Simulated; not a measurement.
# AlGaH (doublet): the correlation ladder at distance Al1–H3 = 2.538 Å, 6-31G, part 2 of 2

Gaussian basis; 6-31G, core rule «outside noble gas», up to 19 orbitals frozen.

### 11 CASSCF and MRCISD+Q, 7 electrons in 9 orbitals

The input, in.yaml:

```yaml
crystal:
  periodic: [false, false, false]
  atoms:
    - {symbol: Al, position_ang: [0.000000, 0.000000, 0.044167]}
    - {symbol: Ga, position_ang: [0.000000, 0.000000, -2.626333]}
    - {symbol: H, position_ang: [0.000000, 0.000000, 2.582167]}
basis:
  gaussian: {orbitals: 6-31G}
magnetization: {spin_polarized: false, initial_magnetization: 1}
correlation: {method: fic_mrcisd_q, electrons: outside_noble_gas, active_space: {window: {electrons: 7, orbitals: 9}, shells: [{species: Al, l: s, shell: 3}, {species: Al, l: p, shell: 3}, {species: Ga, l: s, shell: 4}, {species: Ga, l: p, shell: 4}, {species: H, l: s, shell: 1}]}}
```

Run with:

```
dft run in.yaml --threads 1 --pin off --events-out ev --progress --plain --max-ram 2393MiB
```

The log of the run (excerpt; [...] marks lines left out):

```text
Functional definition: HF
  name "HF"
  cite "Fock, Z. Phys. 61, 126 (1930) doi:10.1007/BF01340294"
  parent pbe
[...]
720 factors; integrals over basis functions are off by at most 8.6e-8 eV
[...]
mean field -58919.94498960 eV, -2165.2680409947 hartree, gradient 1.0e-6 eV, S^2 0.750000; 8 other end points of the search recorded, 0 dependent functions left out
reference -58919.94498960 eV, -2165.2680409947 hartree; 23, 22 occupied and 21, 22 virtual orbitals, 720 factors
state -58922.36754107 eV, -2165.3570681190 hartree
contracted CI cycle   1: correlation 0.00000000 eV, 0.0000000000 hartree, residual 4.22e0 eV
contracted CI cycle   2: correlation -0.49496904 eV, -0.0181897769 hartree, residual 9.97e-1 eV
contracted CI cycle   3: correlation -0.52028356 eV, -0.0191200683 hartree, residual 2.55e-1 eV
contracted CI cycle   4: correlation -0.52172544 eV, -0.0191730564 hartree, residual 7.54e-2 eV
contracted CI cycle   5: correlation -0.52184669 eV, -0.0191775121 hartree, residual 1.95e-2 eV
contracted CI cycle   6: correlation -0.52185560 eV, -0.0191778395 hartree, residual 5.29e-3 eV
contracted CI cycle   7: correlation -0.52185625 eV, -0.0191778635 hartree, residual 1.55e-3 eV
contracted CI cycle   8: correlation -0.52185630 eV, -0.0191778653 hartree, residual 4.27e-4 eV
state -58922.36754107 eV, -2165.3570681190 hartree; corrected -58922.90110763 eV, -2165.3766763286 hartree
Total energy: -58922.90110763 eV, -2165.3766763286 hartree
Checks for a lower state left out: starts, orbital_swaps
```

It took 5.5 s on 1 thread of Arm Neoverse V2, shared host; peak memory 0.33 GiB.

From the report: 2,652 determinants; active occupations 1.95, 1.90, 1.79, 0.98, 0.22, 0.05, 0.05, 0.03, 0.03.

### 12 CASSCF and NEVPT2, 7 electrons in 9 orbitals

The input, in.yaml:

```yaml
crystal:
  periodic: [false, false, false]
  atoms:
    - {symbol: Al, position_ang: [0.000000, 0.000000, 0.044167]}
    - {symbol: Ga, position_ang: [0.000000, 0.000000, -2.626333]}
    - {symbol: H, position_ang: [0.000000, 0.000000, 2.582167]}
basis:
  gaussian: {orbitals: 6-31G}
magnetization: {spin_polarized: false, initial_magnetization: 1}
correlation: {method: sc_nevpt2, electrons: outside_noble_gas, active_space: {window: {electrons: 7, orbitals: 9}, shells: [{species: Al, l: s, shell: 3}, {species: Al, l: p, shell: 3}, {species: Ga, l: s, shell: 4}, {species: Ga, l: p, shell: 4}, {species: H, l: s, shell: 1}]}}
```

Launched as before.

The log of the run (excerpt; [...] marks lines left out):

```text
Functional definition: HF
  name "HF"
  cite "Fock, Z. Phys. 61, 126 (1930) doi:10.1007/BF01340294"
  parent pbe
[...]
720 factors; integrals over basis functions are off by at most 8.6e-8 eV
[...]
mean field -58919.94498960 eV, -2165.2680409947 hartree, gradient 1.0e-6 eV, S^2 0.750000; 8 other end points of the search recorded, 0 dependent functions left out
reference -58919.94498960 eV, -2165.2680409947 hartree; 23, 22 occupied and 21, 22 virtual orbitals, 720 factors
state -58922.36754107 eV, -2165.3570681190 hartree
state -58922.36754107 eV, -2165.3570681190 hartree; corrected -58922.75121723 eV, -2165.3711679580 hartree
Total energy: -58922.75121723 eV, -2165.3711679580 hartree
Checks for a lower state left out: starts, orbital_swaps
```

Wall time 4.1 s (1 thread of Arm Neoverse V2, shared host).

From the report: 2,652 determinants; active occupations 1.95, 1.90, 1.79, 0.98, 0.22, 0.05, 0.05, 0.03, 0.03.

### 13 Full CI

The input, in.yaml:

```yaml
crystal:
  periodic: [false, false, false]
  atoms:
    - {symbol: Al, position_ang: [0.000000, 0.000000, 0.044167]}
    - {symbol: Ga, position_ang: [0.000000, 0.000000, -2.626333]}
    - {symbol: H, position_ang: [0.000000, 0.000000, 2.582167]}
basis:
  gaussian: {orbitals: 6-31G}
magnetization: {spin_polarized: false, initial_magnetization: 1}
correlation: {method: fci, electrons: outside_noble_gas}
```

The command is unchanged.

The log of the run (excerpt; [...] marks lines left out):

```text
Functional definition: HF
  name "HF"
  cite "Fock, Z. Phys. 61, 126 (1930) doi:10.1007/BF01340294"
  parent pbe
[...]
720 factors; integrals over basis functions are off by at most 8.6e-8 eV
[...]
mean field -58919.94498960 eV, -2165.2680409947 hartree, gradient 1.0e-6 eV, S^2 0.750000; 8 other end points of the search recorded, 0 dependent functions left out
[...]
unrestricted determinant -58920.23705228 eV, -2165.2787741002 hartree, S^2 1.4108
19 core orbitals not correlated: weight in the atoms' cores, before any rotation towards them, 0.999 or more for the frozen orbitals, at most 0.000 for the correlated occupied ones
reference -58919.94498960 eV, -2165.2680409947 hartree; 4, 3 occupied and 21, 22 virtual orbitals, 720 factors
state -58922.90374793 eV, -2165.3767733579 hartree
Total energy: -58922.90374793 eV, -2165.3767733579 hartree
```

It took 2.3 min on 1 thread of Arm Neoverse V2, shared host; peak memory 1.1 GiB.

From the report: 7,273,250 determinants, symmetry B1.

### 14 Full CI in the symmetry of the determinant

in.yaml: that of step 13 with these lines changed.

```diff
@@ -7,3 +7,3 @@
 basis:
-  gaussian: {orbitals: 6-31G}
+  gaussian: {orbitals: 6-31G, occupation: {up: {"A1": 13, "A2": 1, "B1": 4, "B2": 5}, down: {"A1": 13, "A2": 1, "B1": 4, "B2": 4}}}
 magnetization: {spin_polarized: false, initial_magnetization: 1}
```

The command is unchanged.

The log of the run (excerpt; [...] marks lines left out):

```text
Functional definition: HF
  name "HF"
  cite "Fock, Z. Phys. 61, 126 (1930) doi:10.1007/BF01340294"
  parent pbe
[...]
720 factors; integrals over basis functions are off by at most 8.6e-8 eV
[...]
mean field -58919.94498960 eV, -2165.2680409947 hartree, gradient 9.8e-6 eV, S^2 0.750000; 0 other end points of the search recorded, 0 dependent functions left out
[...]
unrestricted determinant -58920.23705228 eV, -2165.2787741002 hartree, S^2 1.4108
19 core orbitals not correlated: weight in the atoms' cores, before any rotation towards them, 0.999 or more for the frozen orbitals, at most 0.000 for the correlated occupied ones
reference -58919.94498960 eV, -2165.2680409947 hartree; 4, 3 occupied and 21, 22 virtual orbitals, 720 factors
state -58922.90374791 eV, -2165.3767733571 hartree
Total energy: -58922.90374791 eV, -2165.3767733571 hartree
```

It took 29 s on 1 thread of Arm Neoverse V2, shared host; peak memory 0.84 GiB.

From the report: 7,273,250 determinants, symmetry B2.

### 15 How many determinants matter

Natural occupations of the FCI state about the gap (report; correlated orbitals 1 to 10): 1.942, 1.893, 1.784, 0.975, 0.217, 0.055, 0.045, 0.031, 0.031, 0.007. The count of effectively unpaired electrons, Σ n²(2 − n)², is 1.38; a single determinant of this spin has 1.

### 16 All levels against the top one

The yardstick is full CI for this spin, exact in this basis with these frozen cores. Rows without a time come out of other runs: HF, MP2 and CCSD of CCSD(T), CCSDT of CCSDT(Q), CASSCF and MRCISD of the multireference runs.

Differences are taken before rounding.

| method | energy from the lowest RHF (kJ/mol) | from FCI (kJ/mol) | time |
| --- | --- | --- | --- |
| RHF | 0.0 | +285.5 |  |
| UHF | -38.8 | +246.6 |  |
| RMP2 | -174.8 | +110.7 |  |
| UMP2 | -170.6 | +114.9 |  |
| CISD | -250.2 | +35.3 | 1.4 s |
| RCCSD | -271.4 | +14.1 |  |
| UCCSD | -268.3 | +17.1 |  |
| RCCSD(T) | -280.9 | +4.6 | 7.5 s |
| UCCSD(T) | -277.7 | +7.8 | 16 s |
| BCCD(T) | -280.7 | +4.8 | 7.5 s |
| RCCSDT | -284.7 | +0.7 |  |
| UCCSDT | -284.3 | +1.2 |  |
| RCCSDT(Q) | -285.3 | +0.2 | 13 s |
| UCCSDT(Q) | -285.1 | +0.4 | 26 s |
| CASSCF pair | -90.8 | +194.7 |  |
| NEVPT2 pair | -215.6 | +69.9 | 2.4 s |
| CASSCF valence | -233.7 | +51.7 |  |
| NEVPT2 valence | -270.8 | +14.7 | 4.1 s |
| MRCISD valence | -284.1 | +1.4 |  |
| MRCISD+Q valence | -285.2 | +0.3 | 5.5 s |
| FCI | -285.5 | 0 | 2.3 min |

Among the levels timed on like hardware and quicker than the yardstick, those that no quicker one beats, quickest first: CISD (1.4 s, +35.3 kJ/mol); NEVPT2 valence (4.1 s, +14.7 kJ/mol); MRCISD+Q valence (5.5 s, +0.3 kJ/mol); RCCSDT(Q) (13 s, +0.2 kJ/mol).

Not comparable, so not listed: CASSCF and MRCISD+Q, 3 electrons in 3 orbitals (they don't share determinant, frozen orbitals or solution with the rows shown, or repeat one).

### 17 Results

What follows sums up all 2 parts.

| quantity | value |
| --- | --- |
| FCI below the RHF energy | -2.9588 eV |
| RMP2 from FCI | +110.7 kJ/mol |
| UMP2 from FCI | +114.9 kJ/mol |
| RCCSD from FCI | +14.1 kJ/mol |
| RCCSD(T) from FCI | +4.6 kJ/mol |
| UCCSD(T) from FCI | +7.8 kJ/mol |
| RCCSDT(Q) from FCI | +0.2 kJ/mol |
| UCCSDT(Q) from FCI | +0.4 kJ/mol |
| NEVPT2 pair from FCI | +69.9 kJ/mol |
| NEVPT2 valence from FCI | +14.7 kJ/mol |
| MRCISD+Q valence from FCI | +0.3 kJ/mol |
| levels within 1 kcal/mol (43 meV) | RCCSDT, UCCSDT, RCCSDT(Q), UCCSDT(Q), MRCISD valence, MRCISD+Q valence |
| T1 diagnostic | 0.040 |
| effectively unpaired electrons | 1.38 |

What this shows: RCCSD(T) misses by +4.6 kJ/mol, 1.6 % of the correlation energy. CCSD(T) misses by +4.6 kJ/mol on the restricted determinant and by +7.8 kJ/mol on the unrestricted one; the two need not hold the same state or core. The occupations show some static correlation. Of the multireference levels listed MRCISD+Q valence comes nearest in total energy (+0.3 kJ/mol), which doesn't show that its space is the better one. These misses are within one basis, not against nature; the frozen cores of restricted and unrestricted runs differ, which can shift their rows.

RCCSDT(Q) reaches 0.2 kJ/mol from the reference in 13 s, where FCI took 2.3 min; the quickest level in the cost chart, CISD, takes 1.4 s and misses by 35.3 kJ/mol.
